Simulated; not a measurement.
# AuClF₃P: one molecule under many settings

Aim: run AuClF₃P under a spread of inputs, and see what each costs and gives.

Computed with an electronic-structure code, Gaussian basis. Level: the settings change from run to run.

### Step 1. The relaxed structure

The structure was relaxed beforehand with PBE0-D4 in a triple-zeta def2 set. Au takes a core potential in def2 sets; no spin-orbit term is included.

6 atoms, charge 0, spin multiplicity 1.

Atoms are counted from 1 here; the program's logs count them from 0.

Bond lengths: F1–P2 1.543 Å, P2–F3 1.543 Å, P2–F4 1.543 Å, P2–Au5 2.171 Å, Au5–Cl6 2.243 Å. Angles: F1–P2–F3 99.8°, F1–P2–F4 99.8°, F1–P2–Au5 117.9°, F3–P2–F4 99.8°, F3–P2–Au5 118.0°, F4–P2–Au5 117.9°, P2–Au5–Cl6 180.0°.

### Step 2. B97/def2-SVPD

in.yaml reads:

```yaml
crystal:
  periodic: [false, false, false]
  atoms:
    - {symbol: F, position_ang: [0.612302, -1.192637, 1.479117]}
    - {symbol: P, position_ang: [0.402327, -0.613232, 0.064843]}
    - {symbol: F, position_ang: [-0.085185, -1.879635, -0.669007]}
    - {symbol: F, position_ang: [1.865246, -0.572654, -0.423206]}
    - {symbol: Au, position_ang: [-0.784457, 1.194779, -0.127207]}
    - {symbol: Cl, position_ang: [-2.010232, 3.063369, -0.324541]}
basis:
  gaussian: {orbitals: def2-SVPD}
hamiltonian: {xc: {name: B97}}
```

Started as:

```sh
dft run in.yaml --threads 4 --pin off --events-out ev --progress --plain --max-ram 10444MiB
```

Log:

```text
Functional definition: B97
  name "B97"
  cite "Becke, J. Chem. Phys. 107, 8554 (1997) doi:10.1063/1.475007"
  parameter cx = 0.1943
  parameter cx0 = 0.8094
  parameter cx1 = 0.5073
  parameter cx2 = 0.7481
  parameter css0 = 0.1737
  parameter css1 = 2.3487
  parameter css2 = -2.4868
  parameter cos0 = 0.9454
  parameter cos1 = 0.7471
  parameter cos2 = -4.5961
  exchange = spin_sum(e_x_unif_s*poly(b97_u_x, cx0, cx1, cx2)) + cx*exact_x
  correlation = spin_sum(e_c_pw_same_spin*poly(b97_u_same, css0, css1, css2))
      + integral(e_c_pw_opposite_spin*poly(b97_u_opposite, cos0, cos1, cos2))
1450 factors; their error is unknown
mean field evaluation 1: about -33637.3700 eV, gradient 5.1e1 eV
mean field evaluation 2: about -33628.1321 eV, gradient 8.7e1 eV
mean field evaluation 4: about -33641.9290 eV, gradient 3.1e0 eV
mean field evaluation 8: about -33642.1695 eV, gradient 2.0e-1 eV
mean field evaluation 16: about -33642.1696 eV, gradient 5.0e-5 eV
mean field -33642.16956834 eV, -1236.3269281548 hartree, gradient 5.0e-5 eV, S^2 0.000000; 0 other end points of the search recorded, 0 dependent functions left out
reference -33642.16960103 eV, -1236.3269293562 hartree; 39, 39 occupied and 116, 116 virtual orbitals, 1450 factors
Total energy: -33642.16960103 eV, -1236.3269293562 hartree
```

It took 3.6 s on 4 threads of Arm Neoverse V2, shared host; peak memory 0.44 GiB.

### Step 3. BHLYP/def2-SVP

Options: D4 dispersion.

in.yaml: that of step 2 with these lines changed.

```diff
@@ -10,3 +10,4 @@
 basis:
-  gaussian: {orbitals: def2-SVPD}
-hamiltonian: {xc: {name: B97}}
+  gaussian: {orbitals: def2-SVP}
+hamiltonian: {xc: {name: BHLYP}, dispersion: d4}
+output: {forces: true}
```

Launched as before.

Log (excerpt; [...] marks lines left out):

```text
Functional definition: BHLYP
  name "BHLYP"
  cite "Becke, J. Chem. Phys. 98, 1372 (1993) doi:10.1063/1.464304"
  cite "Becke, Phys. Rev. A 38, 3098 (1988) doi:10.1103/PhysRevA.38.3098"
  cite "Lee, Yang & Parr, Phys. Rev. B 37, 785 (1988) doi:10.1103/PhysRevB.37.785"
[...]
1023 factors; integrals over basis functions are off by at most 6.6e-4 eV
[...]
mean field -33639.33630461 eV, -1236.2228076334 hartree, gradient 6.6e-5 eV, S^2 0.000000; 0 other end points of the search recorded, 0 dependent functions left out
[...]
reference -33639.33645682 eV, -1236.2228132268 hartree; 39, 39 occupied and 71, 71 virtual orbitals, 1023 factors
Total energy: -33639.61170712 eV, -1236.2329284890 hartree
Atom 0 at     0.612302    -1.192637     1.479117 Å, force     0.115663    -0.284405     0.595188 eV/Å
Atom 1 at     0.402327    -0.613232     0.064843 Å, force    -0.141639     0.215102    -0.023400 eV/Å
Atom 2 at    -0.085185    -1.879635    -0.669007 Å, force    -0.176182    -0.570775    -0.302034 eV/Å
Atom 3 at     1.865246    -0.572654    -0.423206 Å, force     0.638781    -0.025236    -0.199232 eV/Å
Atom 4 at    -0.784457     1.194779    -0.127207 Å, force    -0.128167     0.195559    -0.020447 eV/Å
Atom 5 at    -2.010232     3.063369    -0.324541 Å, force    -0.308456     0.469755    -0.050076 eV/Å
Dipole moment:     0.512815    -0.781682     0.082608 e Å
```

It took 1.6 s on 4 threads of Arm Neoverse V2, shared host; peak memory 0.25 GiB.

Largest force 0.670 eV/Å, dipole 4.51 D.

### Step 4. r2SCAN0/def2-mTZVP

This run has D4 dispersion.

in.yaml: that of step 3 with these lines changed.

```diff
@@ -10,4 +10,3 @@
 basis:
-  gaussian: {orbitals: def2-SVP}
-hamiltonian: {xc: {name: BHLYP}, dispersion: d4}
-output: {forces: true}
+  gaussian: {orbitals: def2-mTZVP}
+hamiltonian: {xc: {name: r2SCAN0}, dispersion: d4}
```

The command is unchanged.

Log (excerpt; [...] marks lines left out):

```text
Functional definition: r2SCAN0
  name "r2SCAN0"
  cite "Bursch, Neugebauer, Ehlert & Grimme, J. Chem. Phys. 156, 134105 (2022) doi:10.1063/5.0086040"
  cite "Furness, Kaplan, Ning, Perdew & Sun, J. Phys. Chem. Lett. 11, 8208 (2020) doi:10.1021/acs.jpclett.0c02405"
  cite "Furness, Kaplan, Ning, Perdew & Sun, J. Phys. Chem. Lett. 11, 9248 (2020) doi:10.1021/acs.jpclett.0c03077"
  parent r2scan
[...]
1285 factors; their error is unknown
[...]
mean field -33657.89562068 eV, -1236.9048499190 hartree, gradient 2.2e-5 eV, S^2 0.000000; 0 other end points of the search recorded, 0 dependent functions left out
reference -33657.89563088 eV, -1236.9048502938 hartree; 39, 39 occupied and 98, 98 virtual orbitals, 1285 factors
Total energy: -33657.94881910 eV, -1236.9068049248 hartree
```

It took 2.7 s on 4 threads of Arm Neoverse V2, shared host; peak memory 0.34 GiB.

### Step 5. B3LYP5/def2-TZVP

Options: high accuracy.

in.yaml: that of step 4 with these lines changed.

```diff
@@ -10,3 +10,4 @@
 basis:
-  gaussian: {orbitals: def2-mTZVP}
-hamiltonian: {xc: {name: r2SCAN0}, dispersion: d4}
+  gaussian: {orbitals: def2-TZVP}
+hamiltonian: {xc: {name: B3LYP5}}
+accuracy: high
```

The command is unchanged.

Log (excerpt; [...] marks lines left out):

```text
Functional definition: B3LYP5
  name "B3LYP5"
  cite "Stephens, Devlin, Chabalowski & Frisch, J. Phys. Chem. 98, 11623 (1994) doi:10.1021/j100096a001"
  cite "Becke, Phys. Rev. A 38, 3098 (1988) doi:10.1103/PhysRevA.38.3098"
  cite "Lee, Yang & Parr, Phys. Rev. B 37, 785 (1988) doi:10.1103/PhysRevB.37.785"
  cite "Vosko, Wilk & Nusair, Can. J. Phys. 58, 1200 (1980) doi:10.1139/p80-159"
[...]
3473 factors; integrals over basis functions are off by at most 4.2e-8 eV
[...]
mean field -33659.36384699 eV, -1236.9588062407 hartree, gradient 5.2e-8 eV, S^2 0.000000; 0 other end points of the search recorded, 0 dependent functions left out
reference -33659.36388569 eV, -1236.9588076628 hartree; 39, 39 occupied and 168, 168 virtual orbitals, 3473 factors
Total energy: -33659.36388569 eV, -1236.9588076628 hartree
```

Run time: 8.5 s. Hardware: 4 threads of Arm Neoverse V2, shared host; peak memory 1.2 GiB.

### Step 6. B3LYP/def2-TZVP

Set apart from the defaults: D3(BJ) with three-body dispersion, relativity set to none, high accuracy.

in.yaml: that of step 5 with these lines changed.

```diff
@@ -11,3 +11,3 @@
   gaussian: {orbitals: def2-TZVP}
-hamiltonian: {xc: {name: B3LYP5}}
+hamiltonian: {xc: {name: B3LYP}, dispersion: d3bjatm, pseudopotentials: {relativity: none}}
 accuracy: high
```

The command is unchanged.

Log (excerpt; [...] marks lines left out):

```text
Functional definition: B3LYP
  name "B3LYP"
  cite "Stephens, Devlin, Chabalowski & Frisch, J. Phys. Chem. 98, 11623 (1994) doi:10.1021/j100096a001"
  cite "Becke, Phys. Rev. A 38, 3098 (1988) doi:10.1103/PhysRevA.38.3098"
  cite "Lee, Yang & Parr, Phys. Rev. B 37, 785 (1988) doi:10.1103/PhysRevB.37.785"
  cite "Vosko, Wilk & Nusair, Can. J. Phys. 58, 1200 (1980) doi:10.1139/p80-159"
[...]
3473 factors; integrals over basis functions are off by at most 4.2e-8 eV
[...]
mean field -33667.44062795 eV, -1237.2556224664 hartree, gradient 5.3e-8 eV, S^2 0.000000; 0 other end points of the search recorded, 0 dependent functions left out
reference -33667.44066713 eV, -1237.2556239062 hartree; 39, 39 occupied and 168, 168 virtual orbitals, 3473 factors
Total energy: -33667.76653083 eV, -1237.2675991761 hartree
```

Run time: 8 s. Hardware: 4 threads of Arm Neoverse V2, shared host; peak memory 1.2 GiB.

### Step 7. r2SCAN/def2-TZVPD

Set apart from the defaults: D3(BJ) with three-body dispersion, relativity set to scalar.

in.yaml: that of step 6 with these lines changed.

```diff
@@ -10,4 +10,4 @@
 basis:
-  gaussian: {orbitals: def2-TZVP}
-hamiltonian: {xc: {name: B3LYP}, dispersion: d3bjatm, pseudopotentials: {relativity: none}}
-accuracy: high
+  gaussian: {orbitals: def2-TZVPD}
+hamiltonian: {xc: {name: r2SCAN}, dispersion: d3bjatm, pseudopotentials: {relativity: scalar}}
+output: {forces: true}
```

The command is unchanged.

Log (excerpt; [...] marks lines left out):

```text
Functional definition: r2SCAN
  name "r2SCAN"
  cite "Furness, Kaplan, Ning, Perdew & Sun, J. Phys. Chem. Lett. 11, 8208 (2020) doi:10.1021/acs.jpclett.0c02405"
  cite "Furness, Kaplan, Ning, Perdew & Sun, J. Phys. Chem. Lett. 11, 9248 (2020) doi:10.1021/acs.jpclett.0c03077"
  parent r2scan
[...]
1514 factors; their error is unknown
[...]
mean field -33723.38536186 eV, -1239.3115535166 hartree, gradient 2.1e-5 eV, S^2 0.000000; 0 other end points of the search recorded, 0 dependent functions left out
[...]
reference -33723.38538823 eV, -1239.3115544858 hartree; 39, 39 occupied and 213, 213 virtual orbitals, 1514 factors
Total energy: -33723.43094612 eV, -1239.3132287074 hartree
Relativity: scalar
Atom 0 at     0.612302    -1.192637     1.479117 Å, force     0.029220    -0.077947     0.183366 eV/Å
Atom 1 at     0.402327    -0.613232     0.064843 Å, force    -0.283259     0.431291    -0.046354 eV/Å
Atom 2 at    -0.085185    -1.879635    -0.669007 Å, force    -0.061628    -0.166335    -0.094656 eV/Å
Atom 3 at     1.865246    -0.572654    -0.423206 Å, force     0.191160     0.002548    -0.062668 eV/Å
Atom 4 at    -0.784457     1.194779    -0.127207 Å, force     0.121502    -0.184516     0.020220 eV/Å
Atom 5 at    -2.010232     3.063369    -0.324541 Å, force     0.003004    -0.005042     0.000092 eV/Å
Dipole moment:     0.484039    -0.737770     0.078012 e Å
```

Wall time 6 s (4 threads of Arm Neoverse V2, shared host); peak memory 0.44 GiB.

Largest force 0.518 eV/Å, dipole 4.25 D.

### Step 8. r2SCAN0/def2-mTZVPP

in.yaml: that of step 7 with these lines changed.

```diff
@@ -10,4 +10,4 @@
 basis:
-  gaussian: {orbitals: def2-TZVPD}
-hamiltonian: {xc: {name: r2SCAN}, dispersion: d3bjatm, pseudopotentials: {relativity: scalar}}
+  gaussian: {orbitals: def2-mTZVPP}
+hamiltonian: {xc: {name: r2SCAN0}}
 output: {forces: true}
```

The command is unchanged.

Log (excerpt; [...] marks lines left out):

```text
Functional definition: r2SCAN0
  name "r2SCAN0"
  cite "Bursch, Neugebauer, Ehlert & Grimme, J. Chem. Phys. 156, 134105 (2022) doi:10.1063/5.0086040"
  cite "Furness, Kaplan, Ning, Perdew & Sun, J. Phys. Chem. Lett. 11, 8208 (2020) doi:10.1021/acs.jpclett.0c02405"
  cite "Furness, Kaplan, Ning, Perdew & Sun, J. Phys. Chem. Lett. 11, 9248 (2020) doi:10.1021/acs.jpclett.0c03077"
  parent r2scan
[...]
1404 factors; their error is unknown
[...]
mean field -33658.31201491 eV, -1236.9201521248 hartree, gradient 3.9e-5 eV, S^2 0.000000; 0 other end points of the search recorded, 0 dependent functions left out
[...]
reference -33658.31202503 eV, -1236.9201524964 hartree; 39, 39 occupied and 123, 123 virtual orbitals, 1404 factors
Total energy: -33658.31202503 eV, -1236.9201524964 hartree
Atom 0 at     0.612302    -1.192637     1.479117 Å, force     0.042424    -0.090886     0.147279 eV/Å
Atom 1 at     0.402327    -0.613232     0.064843 Å, force    -0.097402     0.148177    -0.016057 eV/Å
Atom 2 at    -0.085185    -1.879635    -0.669007 Å, force    -0.029206    -0.160172    -0.071321 eV/Å
Atom 3 at     1.865246    -0.572654    -0.423206 Å, force     0.169703    -0.027473    -0.046138 eV/Å
Atom 4 at    -0.784457     1.194779    -0.127207 Å, force     0.052783    -0.080017     0.008910 eV/Å
Atom 5 at    -2.010232     3.063369    -0.324541 Å, force    -0.138302     0.210370    -0.022673 eV/Å
Dipole moment:     0.531295    -0.809825     0.085610 e Å
```

It took 4 s on 4 threads of Arm Neoverse V2, shared host; peak memory 0.52 GiB.

Largest force 0.253 eV/Å, dipole 4.67 D.

### Step 9. wB97/def2-TZVP

Options: charge +1, multiplicity 2, restricted open-shell orbitals.

in.yaml: that of step 8 with these lines changed.

```diff
@@ -10,4 +10,5 @@
 basis:
-  gaussian: {orbitals: def2-mTZVPP}
-hamiltonian: {xc: {name: r2SCAN0}}
-output: {forces: true}
+  gaussian: {orbitals: def2-TZVP}
+total_charge: 1
+magnetization: {spin_polarized: false, initial_magnetization: 1}
+hamiltonian: {xc: {name: wB97}}
```

Launched as before.

Log (excerpt; [...] marks lines left out):

```text
Functional definition: wB97
  name "wB97"
  cite "Chai & Head-Gordon, J. Chem. Phys. 128, 084106 (2008) doi:10.1063/1.2834918"
  cite "Becke, J. Chem. Phys. 107, 8554 (1997) doi:10.1063/1.475007"
[...]
  # The coefficients of nought are those of the uniform gas.
[...]
      + integral(e_c_pw_opposite_spin*poly(b97_u_opposite, 1, cos1, cos2, cos3, cos4))
1352 factors; their error is unknown
336 factors; integrals over basis functions are off by at most 6.0e-5 eV
[...]
mean field -33653.92911369 eV, -1236.7590834758 hartree, gradient 3.0e-6 eV, S^2 0.750000; 4 other end points of the search recorded, 0 dependent functions left out
reference -33653.92910394 eV, -1236.7590831172 hartree; 39, 38 occupied and 168, 169 virtual orbitals, 1352 factors
Total energy: -33653.92910394 eV, -1236.7590831172 hartree
```

It took 2.1 min on 4 threads of Arm Neoverse V2, shared host; peak memory 0.92 GiB.

### Step 10. wB97X/ANO-RCC-VTZP

This run has the search for lower states set to light.

in.yaml: that of step 9 with these lines changed.

```diff
@@ -10,5 +10,5 @@
 basis:
-  gaussian: {orbitals: def2-TZVP}
-total_charge: 1
-magnetization: {spin_polarized: false, initial_magnetization: 1}
-hamiltonian: {xc: {name: wB97}}
+  gaussian: {orbitals: ANO-RCC-VTZP}
+hamiltonian: {xc: {name: wB97X}}
+scf: {lower_state_search: light}
+output: {forces: true}
```

The command is unchanged.

Log (excerpt; [...] marks lines left out):

```text
Functional definition: wB97X
  name "wB97X"
  cite "Chai & Head-Gordon, J. Chem. Phys. 128, 084106 (2008) doi:10.1063/1.2834918"
  cite "Becke, J. Chem. Phys. 107, 8554 (1997) doi:10.1063/1.475007"
[...]
  # The coefficients of nought are those of the uniform gas.
[...]
      + exact_x_lr(omega)
[...]
      + integral(e_c_pw_opposite_spin*poly(b97_u_opposite, 1, cos1, cos2, cos3, cos4))
1746 factors; integrals over basis functions are off by at most 8.0e-4 eV
320 factors; integrals over basis functions are off by at most 2.9e-5 eV
[...]
mean field -547566.50655420 eV, -20122.6979619582 hartree, gradient 5.3e-5 eV, S^2 0.000000; 0 other end points of the search recorded, 0 dependent functions left out
[...]
reference -547566.50650300 eV, -20122.6979600766 hartree; 69, 69 occupied and 173, 173 virtual orbitals, 1746 factors
Total energy: -547566.50650300 eV, -20122.6979600766 hartree
Relativity: scalar
Atom 0 at     0.612302    -1.192637     1.479117 Å, force     0.043163    -0.107942     0.231987 eV/Å
Atom 1 at     0.402327    -0.613232     0.064843 Å, force    -0.101922     0.155080    -0.017113 eV/Å
Atom 2 at    -0.085185    -1.879635    -0.669007 Å, force    -0.071072    -0.219340    -0.118135 eV/Å
Atom 3 at     1.865246    -0.572654    -0.423206 Å, force     0.247206    -0.006667    -0.077931 eV/Å
Atom 4 at    -0.784457     1.194779    -0.127207 Å, force    -0.089432     0.136744    -0.013922 eV/Å
Atom 5 at    -2.010232     3.063369    -0.324541 Å, force    -0.027943     0.042125    -0.004886 eV/Å
Dipole moment:     0.519039    -0.791152     0.083627 e Å
```

Run time: 43 s. Hardware: 4 threads of Arm Neoverse V2, shared host; peak memory 1.4 GiB.

Largest force 0.259 eV/Å, dipole 4.56 D.

### Step 11. The runs in one table

```
              level  charge  multiplicity  geometry  functions  energy (eV)     time
      B97/def2-SVPD       0             1   relaxed        155   -33642.170    3.6 s
     BHLYP/def2-SVP       0             1   relaxed        110   -33639.612    1.6 s
 r2SCAN0/def2-mTZVP       0             1   relaxed        137   -33657.949    2.7 s
   B3LYP5/def2-TZVP       0             1   relaxed        207   -33659.364    8.5 s
    B3LYP/def2-TZVP       0             1   relaxed        207   -33667.767      8 s
  r2SCAN/def2-TZVPD       0             1   relaxed        252   -33723.431      6 s
r2SCAN0/def2-mTZVPP       0             1   relaxed        162   -33658.312      4 s
     wB97/def2-TZVP       1             2   relaxed        207   -33653.929  2.1 min
 wB97X/ANO-RCC-VTZP       0             1   relaxed        242  -547566.507     43 s
```

### Step 12. Results

| quantity | value |
| --- | --- |
| runs | 9 |
| quickest | BHLYP/def2-SVP, 1.6 s |
| slowest | wB97/def2-TZVP, 2.1 min |
| spread of total energies, same state and geometry | 513926.9 eV |
| dipole, same state and geometry | 4.25 to 4.67 D |

**Reading.** Run time spans a factor of 82, from BHLYP/def2-SVP to wB97/def2-TZVP. The jobs differ in tasks and options as well as level. Total energies at one charge and spin differ by 513927 eV between levels, so only differences within one level mean anything. Some of these runs are scalar-relativistic and others not, which shifts the totals of all-electron atoms past neon by several eV an atom and more; core potentials, where a basis has them, take the core out of the total altogether. At the PBE0-D4/def2-TZVP geometry and in the same state, the sound runs without point charges leave forces up to 0.67 eV/Å (BHLYP/def2-SVP). At that geometry and state the dipole changes by 10 % between the lowest and highest value.
